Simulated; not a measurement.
# TiO2: Cu on a Ti site, part 2 of 4

Aim: put Cu on a Ti site into a supercell of TiO2, relax it, and see where its spin, its levels and any extra charge sit.

DFT PBE, scalar-relativistic, plane waves, PAW. Earlier steps stand in the parts before.

### Step 4. The neutral defect

Contents of input.yaml:

```yaml
crystal:
  lattice:
    - [8.904794, 0.0, 0.0]
    - [0.000416, 9.415214, 0.0]
    - [1.48357, 0.242353, 7.083465]
  atoms:
    - { symbol: Cu, position: [0.2200971861, 0.2499587354, 0.6860542849], spin: 0.35 }
    - { symbol: Ti, position: [0.2211632426, 0.760797698, 0.6803205531] }
    - { symbol: Ti, position: [0.5517031703, 0.2634988239, 0.6860231907] }
    - { symbol: Ti, position: [0.5536743141, 0.7563941461, 0.6835953364] }
    - { symbol: Ti, position: [0.8877276933, 0.2615454493, 0.6854871269] }
    - { symbol: Ti, position: [0.8873842893, 0.760963551, 0.6812579592] }
    - { symbol: Ti, position: [0.1158475119, 0.2407808245, 0.3135086132] }
    - { symbol: Ti, position: [0.1148930822, 0.7380321254, 0.3157078716] }
    - { symbol: Ti, position: [0.4491923234, 0.2358812873, 0.31475266] }
    - { symbol: Ti, position: [0.4484517402, 0.742208144, 0.3156398385] }
    - { symbol: Ti, position: [0.7822084045, 0.2414344355, 0.3203096193] }
    - { symbol: Ti, position: [0.781360825, 0.7417880876, 0.3161467431] }
    - { symbol: Ti, position: [0.0014972893, 0.0008122278, 0.0024240232] }
    - { symbol: Ti, position: [0.0041825554, 0.4989189358, -0.0063542848] }
    - { symbol: Ti, position: [0.3339806675, -0.00289927, -0.0027373225] }
    - { symbol: Ti, position: [0.3318038161, 0.4964886699, -0.0018082312] }
    - { symbol: Ti, position: [0.6695393699, 0.0011939389, -0.0035753774] }
    - { symbol: Ti, position: [0.6661780803, 0.504045076, 0.0085961619] }
    - { symbol: O, position: [0.1868175208, 0.4082159941, 0.882762479], spin: 0.06 }
    - { symbol: O, position: [0.188550187, 0.9085553456, 0.8724414216] }
    - { symbol: O, position: [0.5224531948, 0.4089300378, 0.8728619104] }
    - { symbol: O, position: [0.522541923, 0.9090983257, 0.8708230933] }
    - { symbol: O, position: [0.8552108108, 0.4074916789, 0.8750369673] }
    - { symbol: O, position: [0.8562195362, 0.9097229783, 0.8719747663] }
    - { symbol: O, position: [0.0850348396, 0.3466230493, 0.553350805], spin: 0.07 }
    - { symbol: O, position: [0.0760661462, 0.8528033076, 0.5489190193] }
    - { symbol: O, position: [0.3987751161, 0.3463942138, 0.5536085392], spin: 0.06 }
    - { symbol: O, position: [0.4095321375, 0.8525969387, 0.5486297172] }
    - { symbol: O, position: [0.7427239245, 0.354656768, 0.5518486353] }
    - { symbol: O, position: [0.7431220197, 0.8524014675, 0.5486139335] }
    - { symbol: O, position: [0.3024446494, 0.3466963611, 0.1977235674] }
    - { symbol: O, position: [0.3020485128, 0.8474581837, 0.1950764245] }
    - { symbol: O, position: [0.6321709872, 0.3489777355, 0.2000532137] }
    - { symbol: O, position: [0.6351801743, 0.8485442756, 0.196028959] }
    - { symbol: O, position: [0.9686337404, 0.3500595882, 0.2027922321] }
    - { symbol: O, position: [0.9680061145, 0.8479103392, 0.1960238379] }
    - { symbol: O, position: [0.0336699662, 0.1550511046, 0.8048710613], spin: 0.2 }
    - { symbol: O, position: [0.0334700537, 0.6546922105, 0.8044408438] }
    - { symbol: O, position: [0.367471567, 0.1546630309, 0.8040910346], spin: 0.2 }
    - { symbol: O, position: [0.3669122204, 0.6544364324, 0.8042654831] }
    - { symbol: O, position: [0.6997316354, 0.1551424385, 0.8048461419] }
    - { symbol: O, position: [0.7003624043, 0.6550993152, 0.805560194] }
    - { symbol: O, position: [0.2601868707, 0.1394297474, 0.4445036106], spin: 0.32 }
    - { symbol: O, position: [0.259050182, 0.648597392, 0.451260541] }
    - { symbol: O, position: [0.5941057238, 0.149869974, 0.4521659531] }
    - { symbol: O, position: [0.592139916, 0.6482623314, 0.4522309743] }
    - { symbol: O, position: [0.9241826396, 0.149639557, 0.4526966141] }
    - { symbol: O, position: [0.9260477882, 0.6479808177, 0.4515624495] }
    - { symbol: O, position: [0.1468712261, 0.0938163488, 0.1283721722] }
    - { symbol: O, position: [0.1468525313, 0.5959350182, 0.128011715] }
    - { symbol: O, position: [0.4791974009, 0.0939250429, 0.1262298675] }
    - { symbol: O, position: [0.4801749586, 0.5951387401, 0.1295746331] }
    - { symbol: O, position: [0.8138188504, 0.0964604003, 0.1256637859] }
    - { symbol: O, position: [0.8115861315, 0.5949531096, 0.1297549152] }
magnetization:
  spin_polarized: true
basis:
  ecutwfc: 420
  fft_grid_basis: typed
kpoints:
  mp_grid: { grid: [2, 1, 2] }
hamiltonian:
  xc: pbe
  pseudopotentials: { kind: paw }
scf:
  occupations: { method: gaussian, width: 0.05 }
output:
  forces: true
  stress: false
  eigenvalues: true
  bader: true
  write_density: true
  volumetric_format: npy
  populations: true
```

On the command line:

```
$ dft run input.yaml --threads 8 --pin off --max-ram 16384MiB --backend cpu --events-out ev --progress --plain --runs-dir out
```

The program printed:

```text
Warning: RAYON_NUM_THREADS=8 ignored (pool sized by the plan → 8); use --threads N
Engine: dft, aarch64-unknown-linux-gnu
Pseudopotentials: kind: paw
Pseudopotential: Cu, paw, valence charge 19, recommended cutoff 420 eV (normal), Cu.paw
Pseudopotential: Ti, paw, valence charge 12, recommended cutoff 420 eV (normal), Ti.paw
Pseudopotential: O, paw, valence charge 6, recommended cutoff 420 eV (normal), O.paw
Functional definition: PBE
  parameter kappa = 0.804
  parameter beta = 0.06672455060314922
  exchange = pbe_x(kappa = kappa, mu = beta*pi^2/3)
  correlation = pbe_c(beta = beta)
Crystal: 54 atoms, lattice volume = 593.882 Å³
Basis set: ecut = 420 eV, 11597 PW (Γ), exchange–correlation on 120×128×100 points (8 copies of the dense FFT grid, shifted against one another)
Bands: 275, of which v1, the nominal top of the filled ones, is band 220 counted from 1 (219 counted from 0)
Symmetry: 1 space group operations
Space group: P1 (ITA 1), of the structure as read, at distance tolerance 8.4e-5 Å
Magnetic group: BNS 1.1 (UNI 1), of the structure as read, at distance tolerance 8.4e-5 Å
k-points: 4
Non-local potential: Cu, projectors of the file, l = 0: 3, l = 1: 2, l = 2: 3, l = 3: 1
Non-local potential: Ti, projectors of the file, l = 0: 3, l = 1: 2, l = 2: 3, l = 3: 1
Non-local potential: O, projectors of the file, l = 0: 2, l = 1: 2, l = 2: 1
PAW form: soft (Blöchl's): semilocal exchange-correlation on the pseudo side does not see the compensation charge
PAW one-centre angular grid: Cu, 590 points (default); XC on 64 Gauss nodes
PAW one-centre angular grid: Ti, 590 points (default); XC on 64 Gauss nodes
PAW one-centre angular grid: O, 110 points (default); XC on 64 Gauss nodes
Initial density: superposition of atomic densities (chi_scale 0.1, normalization cell, long waves kept (reshape's long-wave potential 0.07 eV rms))
Starting moments: Σ|m| = 1.26 μB on 7 of 54 sites
Initial wavefunctions: pseudopotential atomic-orbital guess
Functional: x = pbe(κ = 0.804, μ = 0.2195149727645171), c = pbe(β = 0.06672455060314922)
SCF iter   1: F=—  HF=-69610.471539 eV  |F-HF|=—  |Δ(HF+E_count)|=         —  Δρ=3.61e-2 (↑3.50e-2 ↓3.61e-2)  dr2=4.22e1  dr2_m=1.74e-1  M=0.811 μB ∫|m|=0.951 μB  β_m=0.30  ethr=3.10e-3  ⟨swp⟩=5.2  Hψ=7579  notcnv=0
Mixer restart at iter 1: flushing history
preconditioner: auto → Kerker (q_TF=auto, 2.594 Å⁻¹)  [metal: Δε(μ)=0.031 eV  Ē_g=9.324 eV  σ=0.050 eV  W_gap=0.34  n_scr=172 (ndim 8)  ℏωp=26.2 eV  f_vac=0.006  D(μ)=6.50/eV (n_scr^D=26)]
spin=Collinear: Kerker preconditioning applied to the charge; magnetization (m = ρ↑ − ρ↓) channel mixes plain (no charge-response kernel on spin).
SCF iter   2: F=—  HF=-69606.466026 eV  |F-HF|=—  |Δ(HF+E_count)|=    4.01e0  Δρ=2.34e-2 (↑2.26e-2 ↓2.34e-2)  dr2=1.75e1  dr2_m=1.91e-1  M=1.000 μB ∫|m|=1.135 μB  β_m=0.48  ethr=3.10e-3  ⟨swp⟩=3.0  Hψ=3673  notcnv=0  defer=380
[... 1 line left out ...]
spin=Collinear: Resta preconditioning applied to the charge; magnetization (m = ρ↑ − ρ↓) channel mixes plain (no charge-response kernel on spin).
[... 13 lines left out ...]
SCF iter  16: F=—  HF=-69610.674787 eV  |F-HF|=—  |Δ(HF+E_count)|=   2.32e-7  Δρ=4.18e-6 (↑3.55e-6 ↓4.18e-6)  dr2=3.82e-7  dr2_m=3.58e-9  M=1.000 μB ∫|m|=1.141 μB  β_m=0.67  ethr=3.24e-10  ⟨swp⟩=2.0  Hψ=3092  notcnv=0  defer=391
SCF iter  17: F=—  HF=-69610.674787 eV  |F-HF|=—  |Δ(HF+E_count)|=   9.94e-8  Δρ=2.19e-6 (↑1.58e-6 ↓2.19e-6)  dr2=7.36e-8  dr2_m=1.77e-9  M=1.000 μB ∫|m|=1.141 μB  β_m=0.76  ethr=8.71e-11  ⟨swp⟩=2.0  Hψ=3072  notcnv=0  defer=391
SCF iter  18: F=-69610.674787 eV  HF=-69610.674787 eV  |F-HF|=4.66e-8  |Δ(HF+E_count)|=   3.84e-8  Δρ=2.02e-6 (↑1.35e-6 ↓2.02e-6)  dr2=6.02e-8  dr2_m=1.29e-9  M=1.000 μB ∫|m|=1.141 μB  ethr=1.68e-11  ⟨swp⟩=8.6  Hψ=9764  notcnv=0
SCF 1 converged in 18 iterations: F = -69610.674787 eV  dr2 = 6.02e-8
SCF converged after 18 iterations
Magnetization: 1.0000 μB (220.0000 up, 219.0000 down)
Absolute magnetization: 1.1436 μB (∫|ρ↑−ρ↓|, with the PAW one-centre terms)
Spin contamination: 0.0059 ħ² per cell (⟨S²⟩ above its minimum at these occupations)
Per-site moments (μB) at R_I (Å): [(0.3469314860650173, 0.7818285110954168), (-3.4933360308525388e-6, 0.7998165544908619), (0.004294060446672519, 0.7990994582232378), (3.739512127631365e-5, 0.8040454277942183), (0.004111146800164432, 0.8061584980221126), (8.137228584937202e-5, 0.8003057216083529), (-0.008808242750487572, 0.7999315532049821), (0.0006853176853146527, 0.7914633040894954), (-0.008558904106794269, 0.792817797196685), (9.496351339884471e-5, 0.8021411565447732), (-0.00019361131513107716, 0.7940306742083671), (0.00010616777946355093, 0.8021451692095463), (0.000941198062539694, 0.8053457175916016), (0.004701568154117194, 0.7749782233178462), (0.00032951299469166325, 0.7955205796533621), (0.004375578430716876, 0.7766666904178456), (0.0004779685974637033, 0.7993567251811972), (7.903731309425431e-5, 0.7928973771039723), (0.058724825477750514, 0.7749782233178462), (0.0013720447135831227, 0.7955205796533621), (0.003266034890421662, 0.7990994582232378), (-0.0009900546382562516, 0.8003882331317493), (0.0030606424444763677, 0.7993219432695787), (-0.0004699077020494015, 0.7993567251811972), (0.067127864658476, 0.78408733851956), (0.001745372255423511, 0.8013174738787273), (0.062299941945170766, 0.7818285110954168), (0.0005437946321218339, 0.7998165544908619), (0.007090283949344801, 0.807000590948215), (-4.590687919968504e-5, 0.8003057216083529), (0.003120643970799589, 0.807453550492501), (-0.0005846266672792458, 0.8057718104184409), (-0.0022571950882161215, 0.8081021413453215), (0.00019160238183716055, 0.8111234379369914), (-0.001930982587614845, 0.8035957604942275), (-0.00027436098422514867, 0.8062569981181115), (0.003449671827424819, 0.788947736028064), (4.968052893211325e-5, 0.805720057420952), (0.003825558170241497, 0.7898041110954197), (-7.5085254082804145e-6, 0.8040454277942183), (0.004458395456320748, 0.8051973613318996), (-0.00013634120951244665, 0.8053784733126487), (0.32199657482736926, 0.8078212261055585), (0.000500774343323882, 0.8021234420957799), (0.00012108713618809298, 0.7988265644227974), (-0.00014612223979770353, 0.8082977553327363), (0.00041249128249118465, 0.7940306742083671), (0.000558598038732647, 0.8020884759131419), (0.014500565928528995, 0.7999315532049821), (0.006824189357804098, 0.7914633040894954), (0.013793082708017605, 0.792817797196685), (0.001589952175972902, 0.7936787794170755), (-0.00011821310792289302, 0.8086436555574879), (0.001272508470393726, 0.7928973771039723)]
Free energy (F): -69610.674787 eV
Harris-Foulkes:  -69610.674787 eV  (|F-HF|=4.66e-8)
Internal energy: -69610.674787 eV  (E = F + TS)
E sigma→0 (E₀):  -69610.674787 eV
Fermi energy:    8.118853 eV
--- Per-component energies (eV) ---
  E_band       = -4252.960869
  E_kinetic    = 11234.187105
  E_local      = -36043.965638  (includes V_loc(G=0)·N_el)
  E_nonlocal   = 2142.880557
  E_hartree    = 14276.745224
  E_xc         = -4422.650289
  E_vxc        = -5604.281119  (∫ρ·V_xc dr)
  E_paw        = -25098.134469  (= ΣΔE_a)
  E_vpaw       = -4535.383067  (= ΣTr[D̂ρ^β])
  E_aug_tail   = 0.091790  (compensation charges beyond the density's cutoff)
  E_ewald      = -31699.829067
  E_smearing   = -0.000000  (= −TS)
  E_closure    = 0.000000  (closes the sum)
  Σ components = -69610.674787   (vs F -69610.674787, Δ=0.00e0)
--- Forces (eV/Å), atoms counted from 1 ---
  atom   1  Cu    -0.00635955    -0.01581966    -0.00904403
  atom   2  Ti    -0.00259949    -0.00203447    -0.00592440
  atom   3  Ti    -0.01895205     0.01063113    -0.01118202
  atom   4  Ti     0.00148723    -0.00847613    -0.00292281
  atom   5  Ti     0.00530772     0.01064289     0.00389499
  atom   6  Ti     0.00160737     0.00389161    -0.00996374
  atom   7  Ti     0.00276548    -0.01157595     0.00346933
  atom   8  Ti     0.00815954    -0.01476790    -0.01514788
  atom   9  Ti    -0.00413525     0.00813204    -0.00389794
  atom  10  Ti    -0.00003796     0.01041993     0.00506787
  atom  11  Ti    -0.00652116     0.00322923     0.02176645
  atom  12  Ti    -0.00038695     0.01137032     0.01361152
  atom  13  Ti    -0.00866413     0.01706076     0.00824023
  atom  14  Ti     0.00408046    -0.00847043    -0.00212556
  atom  15  Ti    -0.00021999    -0.00155759    -0.02871901
  atom  16  Ti     0.00201784    -0.00413443    -0.00958308
  atom  17  Ti     0.00953599     0.00043302     0.00126854
  atom  18  Ti    -0.00364942     0.03907940     0.00637699
  atom  19  O      0.00029723    -0.00140592    -0.00802876
  atom  20  O     -0.00087044    -0.00167578    -0.00318921
  atom  21  O     -0.00708793    -0.01770079    -0.01359921
  atom  22  O      0.00084246    -0.00331454     0.00273127
  atom  23  O      0.00429882    -0.00669345    -0.01361111
  atom  24  O      0.00050956    -0.00848462    -0.00053783
  atom  25  O      0.00078075    -0.00110941    -0.00289874
  atom  26  O     -0.00224161     0.00177454     0.01145379
  atom  27  O      0.00488533    -0.00562134    -0.00083330
  atom  28  O      0.00410798     0.00442953     0.00072001
  atom  29  O     -0.00335792    -0.00045169     0.00099784
  atom  30  O     -0.00542612     0.00513294     0.00049338
  atom  31  O      0.00913757    -0.00841625     0.01031313
  atom  32  O     -0.00580378     0.00072282     0.01116220
  atom  33  O     -0.00594960    -0.01407750    -0.00140514
  atom  34  O      0.00257779    -0.00235306     0.00550219
  atom  35  O      0.00375321    -0.00295877     0.00784445
  atom  36  O     -0.00093112     0.00139938     0.00683519
  atom  37  O     -0.00640584    -0.00358660    -0.00652658
  atom  38  O     -0.00394447     0.00677494     0.00655343
  atom  39  O      0.01318349     0.00267660     0.01378345
  atom  40  O     -0.00227750     0.01099958     0.00207295
  atom  41  O      0.00816949     0.00076754    -0.00506488
  atom  42  O      0.00740072    -0.00277629    -0.00971644
  atom  43  O     -0.00376838     0.00242982     0.00557768
  atom  44  O      0.00179063     0.00365855    -0.00221745
  atom  45  O     -0.00819165    -0.00327296    -0.00102954
  atom  46  O      0.00189502    -0.00625497    -0.00038400
  atom  47  O      0.00858975    -0.00475448    -0.01068718
  atom  48  O     -0.00203610     0.00466860     0.00160041
  atom  49  O      0.00168357     0.00631920     0.01169972
  atom  50  O     -0.00553064     0.00254664     0.01314457
  atom  51  O     -0.00820366     0.00293031     0.00636113
  atom  52  O      0.00419871    -0.00137079    -0.00190667
  atom  53  O      0.00926646    -0.00373529    -0.00546827
  atom  54  O      0.00121894    -0.00518595     0.00307573
  max |Σ_I F_I| component: 8.43e-5 eV/Å
--- Band table (eV; the first three rows and the last of 8) ---
[... 4 lines left out ...]
--- Löwdin populations: 54 sites ---
  site symbol       q [e]    m [muB]
     0     Cu     17.5565     0.2976
     1     Ti     10.6489    -0.0000
     2     Ti     10.6383     0.0086
     3     Ti     10.6485     0.0000
     4     Ti     10.6364     0.0081
     5     Ti     10.6494     0.0001
     6     Ti     10.6414    -0.0165
     7     Ti     10.6502     0.0009
     8     Ti     10.6460    -0.0162
     9     Ti     10.6502     0.0001
    10     Ti     10.6506    -0.0005
    11     Ti     10.6500     0.0001
    12     Ti     10.6313     0.0015
    13     Ti     10.6358     0.0073
    14     Ti     10.6308     0.0001
    15     Ti     10.6350     0.0068
    16     Ti     10.6268     0.0006
    17     Ti     10.6271     0.0001
    18      O      6.6357     0.0708
    19      O      6.6403     0.0016
    20      O      6.6521     0.0037
    21      O      6.6460    -0.0012
    22      O      6.6523     0.0034
    23      O      6.6442    -0.0004
    24      O      6.6116     0.0840
    25      O      6.6042     0.0021
    26      O      6.6119     0.0781
    27      O      6.6046     0.0006
    28      O      6.6112     0.0080
    29      O      6.6070    -0.0000
    30      O      6.6548     0.0039
    31      O      6.6585    -0.0007
    32      O      6.6657    -0.0030
    33      O      6.6651     0.0003
    34      O      6.6646    -0.0027
    35      O      6.6594    -0.0003
    36      O      6.6739     0.0057
    37      O      6.6636     0.0000
    38      O      6.6731     0.0065
    39      O      6.6646    -0.0001
    40      O      6.6590     0.0051
    41      O      6.6643    -0.0002
    42      O      6.5936     0.3899
    43      O      6.5948     0.0006
    44      O      6.6053     0.0001
    45      O      6.6049    -0.0002
    46      O      6.6032     0.0005
    47      O      6.6027     0.0006
    48      O      6.6400     0.0155
    49      O      6.6458     0.0073
    50      O      6.6457     0.0149
    51      O      6.6512     0.0020
    52      O      6.6525    -0.0001
    53      O      6.6514     0.0016
  spilling = 0.003572 (of n_electrons = 439.000000)
--- Bader charges: 54 sites ---
  site symbol  charge [e]  shift [e]    m [muB]
     0     Cu      1.4140     0.0091     0.3441
     1     Ti      2.2530     0.0038     0.0000
     2     Ti      2.2581     0.0037     0.0066
     3     Ti      2.2534     0.0037     0.0000
     4     Ti      2.2590     0.0037     0.0062
     5     Ti      2.2530     0.0038     0.0001
     6     Ti      2.2551     0.0037    -0.0115
     7     Ti      2.2530     0.0038     0.0010
     8     Ti      2.2539     0.0038    -0.0111
     9     Ti      2.2530     0.0038     0.0001
    10     Ti      2.2539     0.0038    -0.0003
    11     Ti      2.2531     0.0038     0.0002
    12     Ti      2.2809     0.0037     0.0013
    13     Ti      2.2766     0.0040     0.0066
    14     Ti      2.2821     0.0038     0.0005
    15     Ti      2.2781     0.0039     0.0061
    16     Ti      2.2869     0.0037     0.0007
    17     Ti      2.2871     0.0038     0.0002
    18      O     -1.0537     0.0032     0.0663
    19      O     -1.1417     0.0020     0.0016
    20      O     -1.1512     0.0019     0.0036
    21      O     -1.1435     0.0018    -0.0011
    22      O     -1.1500     0.0019     0.0034
    23      O     -1.1431     0.0019    -0.0005
    24      O     -0.9449     0.0031     0.0765
    25      O     -1.0940     0.0020     0.0019
    26      O     -0.9421     0.0031     0.0711
    27      O     -1.0951     0.0020     0.0006
    28      O     -1.0987     0.0018     0.0082
    29      O     -1.0970     0.0020     0.0000
    30      O     -1.1480     0.0018     0.0028
    31      O     -1.1507     0.0018    -0.0004
    32      O     -1.1528     0.0017    -0.0026
    33      O     -1.1558     0.0017     0.0002
    34      O     -1.1508     0.0017    -0.0023
    35      O     -1.1513     0.0018    -0.0003
    36      O     -1.0262     0.0031     0.0040
    37      O     -1.1548     0.0017     0.0001
    38      O     -1.0253     0.0030     0.0045
    39      O     -1.1550     0.0017     0.0000
    40      O     -1.1499     0.0017     0.0052
    41      O     -1.1544     0.0017    -0.0002
    42      O     -0.9321     0.0021     0.3615
    43      O     -1.0900     0.0021     0.0005
    44      O     -1.0977     0.0020    -0.0001
    45      O     -1.0978     0.0020     0.0000
    46      O     -1.0955     0.0020     0.0002
    47      O     -1.0959     0.0020     0.0007
    48      O     -1.1376     0.0019     0.0164
    49      O     -1.1436     0.0019     0.0081
    50      O     -1.1413     0.0019     0.0158
    51      O     -1.1478     0.0019     0.0018
    52      O     -1.1472     0.0018    -0.0001
    53      O     -1.1479     0.0019     0.0014
  estimated error of the sums over rays = 5.7e-4 e
```

Run time: 92 s. Hardware: 8 threads of Arm Neoverse V2, shared host; peak memory 5 GiB.

Spin density, up less down.

Spin density, up less down in a lattice plane of the grid's cell (edges 8.90 and 7.24 Å, at 0.250 of the third edge), which holds Cu and Ti.

Ten even steps from ' ' (-0.01 e/Å³) to '@' (1.23 e/Å³):
```
                                                
                                                
                                                
          ::                                    
        ..@@++                                  
          ::..                                  
                                                
                                                
                                                
                                                
                                                
                                                
                                                
                                                
                                                
                                                
```
Columns run along the first of these edges and rows up along the second, over one cell in 24 and 16 even steps from the bottom left corner. Atoms in the plane (fractional): Cu at (0.22, 0.69), Ti at (0.55, 0.69), Ti at (0.89, 0.69), Ti at (0.12, 0.31), Ti at (0.45, 0.31), Ti at (0.78, 0.32).

*How large is the moment, and where does it sit?*

The supercell carries 1.0 μB. The unpaired spin is localised: about 90 % lies on the atoms within 3.2 Å of the site, which are 20 % of all atoms; mostly on one O atom 2.1 Å from the site (35 %), the Cu atom at the site (35 %) and three O atoms 1.9 Å from the site (20 % together).

Density of the defect cell less that of the perfect one in a lattice plane of the grid's cell (edges 8.90 and 7.24 Å, at 0.250 of the third edge), which holds Cu and Ti.

Ten even steps from '0' (-0.46 e/Å³) to '9' (43.13 e/Å³):
```
000000000000000000000000
000000000000000000000000
000000000000000000000000
000001000000000000000000
000009500000000000000000
000001100000000000000000
000000000000000000000000
000000000000000000000000
000000000000000000000000
000000000000000000000000
000000000000000000000000
000000000000000000000000
000000000000000000000000
000000000000000000000000
000000000000000000000000
000000000000000000000000
```
Columns run along the first of these edges and rows up along the second, over one cell in 24 and 16 even steps from the bottom left corner. Atoms in the plane (fractional): Cu at (0.22, 0.69), Ti at (0.55, 0.69), Ti at (0.89, 0.69), Ti at (0.12, 0.31), Ti at (0.45, 0.31), Ti at (0.78, 0.32).

(Part 2 of 4 ends here.)
